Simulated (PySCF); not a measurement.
**C₆H₁₃NO: geometry, NMR shifts, electronic excitations and core binding energies**

What NMR shifts, electronic excitations and core binding energies should C₆H₁₃NO (`CCCCNC(C)=O`) show?

Programs: PySCF 2.14.0, with density-fitted response routines of our own. Each step states its level of theory. These are calculated values for one molecule in the gas phase, unless marked as measured. Atoms are numbered from 0 throughout.

**1. The molecule as given**

21 atoms, charge 0, multiplicity 1; geometry from: GFN2-xTB.

Bonds of the start (Å): C0–C1 1.52, C1–C2 1.53, C2–C3 1.53, C3–N4 1.44, N4–C5 1.35, C5–C6 1.52, C5–O7 1.21, C0–H8 1.09, C0–H9 1.09, C0–H10 1.09, C1–H11 1.09, C1–H12 1.09, C2–H13 1.09, C2–H14 1.09, C3–H15 1.09, C3–H16 1.10, N4–H17 1.01, C6–H18 1.09, C6–H19 1.09, C6–H20 1.09.

**2. Optimising the geometry at PBE0-D3(BJ)/def2-SVP**

Job settings and geometry (Å):

```
{"job": {"xc": "PBE0", "basis": "def2-SVP", "d3": "d3bj", "grid": 1, "kind": "geom"}, "charge": 0, "multiplicity": 1}
C     -2.850243    -0.912856     0.171740
C     -1.472448    -0.373475     0.533843
C     -1.190041     0.962224    -0.149514
C      0.196712     1.505395     0.197844
N      1.251948     0.648062    -0.289737
C      2.089308    -0.031392     0.528954
C      3.046297    -0.945925    -0.211264
O      2.074128     0.087631     1.734254
H     -2.932159    -1.067880    -0.902335
H     -3.626104    -0.213487     0.475445
H     -3.031455    -1.861989     0.669787
H     -0.709492    -1.098488     0.242953
H     -1.401693    -0.241839     1.614746
H     -1.270850     0.843760    -1.233804
H     -1.937157     1.694927     0.160488
H      0.322796     1.559880     1.281378
H      0.320571     2.509062    -0.224663
H      1.282318     0.474546    -1.281911
H      3.771880    -1.345543     0.490808
H      3.563827    -0.404168    -0.999670
H      2.492937    -1.771503    -0.655110
```

**Question.** This job is followed by: GIAO PBE0/pcSseg-1 NMR shielding, non-relativistic, gas phase; TDDFT CAM-B3LYP/def2-SVPD, vertical, gas phase, core orbitals frozen in the response; GIAO HF/pcSseg-1 NMR shielding, non-relativistic, gas phase; delta-SCF UKS SCAN, pcX-2 on the ionised atom, pcseg-1 elsewhere, spin-free X2C. What will the session give for the following? point group; rotational constants (main isotopes); 13C shifts against TMS (PBE0/pcSseg-1); 1H shifts against TMS (PBE0/pcSseg-1, means over atoms taken as alike); 15N shifts against NH3 (PBE0/pcSseg-1); 17O shifts against H2O (PBE0/pcSseg-1); lowest singlet (CAM-B3LYP/def2-SVPD); brightest single state of those computed; lowest triplet; vertical ionisation energy (ΔSCF); C1s binding energies, SCAN/pcX-2; N1s binding energies, SCAN/pcX-2; O1s binding energies, SCAN/pcX-2; range of the shift of N4.

The runs gave:

| quantity | value |
| --- | --- |
| point group | C1 |
| rotational constants (main isotopes) | 3.47, 0.99, 0.93 GHz |
| 13C shifts against TMS (PBE0/pcSseg-1) | 168.7, 38.6, 36.8, 23.4, 22.2, 16.3 ppm |
| 1H shifts against TMS (PBE0/pcSseg-1, means over atoms taken as alike) | 3.98, 3.37, 1.81, 1.23, 1.08, 0.95 ppm |
| 15N shifts against NH3 (PBE0/pcSseg-1) | 134.0 ppm |
| 17O shifts against H2O (PBE0/pcSseg-1) | 428.0 ppm |
| measured, and computed on the same scale | H15 δ 3.21, 3.37; H13 δ 1.49, 1.08; H11 δ 1.35, 1.23; H8 δ 0.92, 0.95 ppm |
| lowest singlet (CAM-B3LYP/def2-SVPD) | 5.79 eV (214 nm), f = 0.001 |
| brightest single state of those computed | state 4, 7.22 eV, f = 0.202 |
| lowest triplet | 5.31 eV |
| vertical ionisation energy (ΔSCF) | 9.42 eV |
| C1s binding energies, SCAN/pcX-2 | C5 293.40, C3 291.51, C6 290.98, C0 290.55, C2 290.54, C1 290.44 eV |
| N1s binding energies, SCAN/pcX-2 | N4 405.53 eV |
| O1s binding energies, SCAN/pcX-2 | O7 536.60 eV |
| range of the shift of N4 | 113.3 to 134.0 ppm |

Over 5 steps the energy fell by 0.054 eV; of the close pairs, C0–H9 changed most, 1.088 to 1.102 Å. At PBE0/pcSseg-1: The widest tensor belongs to O7: span 756 ppm, with a paramagnetic part of -497 ppm. Against the measured 1H shifts the unscaled results are off by 0.18 ppm on average (signed mean -0.08, 4 signals). Vibration, temperature and solvent are missing from the calculation, and it holds one conformer, so part of the miss against the measured shifts is not the functional's. The first singlet state (HOMO−1→LUMO+3 0.51, HOMO−1→LUMO+1 0.23) lies at 5.79 eV and is dark; of the 10 states computed, the strongest absorption comes from state 4 at 7.22 eV. The lowest triplet lies 0.48 eV below the lowest singlet (triplets in Tamm-Dancoff, singlets in full TDDFT). The orbital energy would give 8.71 eV for ionisation, ΔSCF gives 9.42 eV. C5 (amide carbonyl carbon) binds its C1s electron 2.96 eV more tightly than C1 (sp3 CH2). Across the 2 runs the shift of N4 moves most, between 113.3 (HF/pcSseg-1) and 134.0 ppm (PBE0/pcSseg-1).

**Sources of the measured values.**

Pretsch, Buehlmann, Badertscher, Structure Determination of Organic Compounds, 4th ed. (2009) reports, for a solution: 1H shift of H15, H16 against TMS 3.21 ppm; 1H shift of H13, H14 against TMS 1.49 ppm; 1H shift of H11, H12 against TMS 1.35 ppm; 1H shift of H8, H9, H10 against TMS 0.92 ppm.

Cost: 5 timed runs behind this (inputs of 21 atoms) took 14 s to 5.3 min of wall time each (median 88 s), on one thread (processor not recorded). Of these: HF/pcSseg-1 NMR shielding, 14 s; PBE0/pcSseg-1 NMR shielding, 33 s; PBE0-D3(BJ)/def2-SVP geometry optimisation, 88 s; TDDFT CAM-B3LYP/def2-SVPD, 5.3 min. This isn't a like-for-like benchmark.
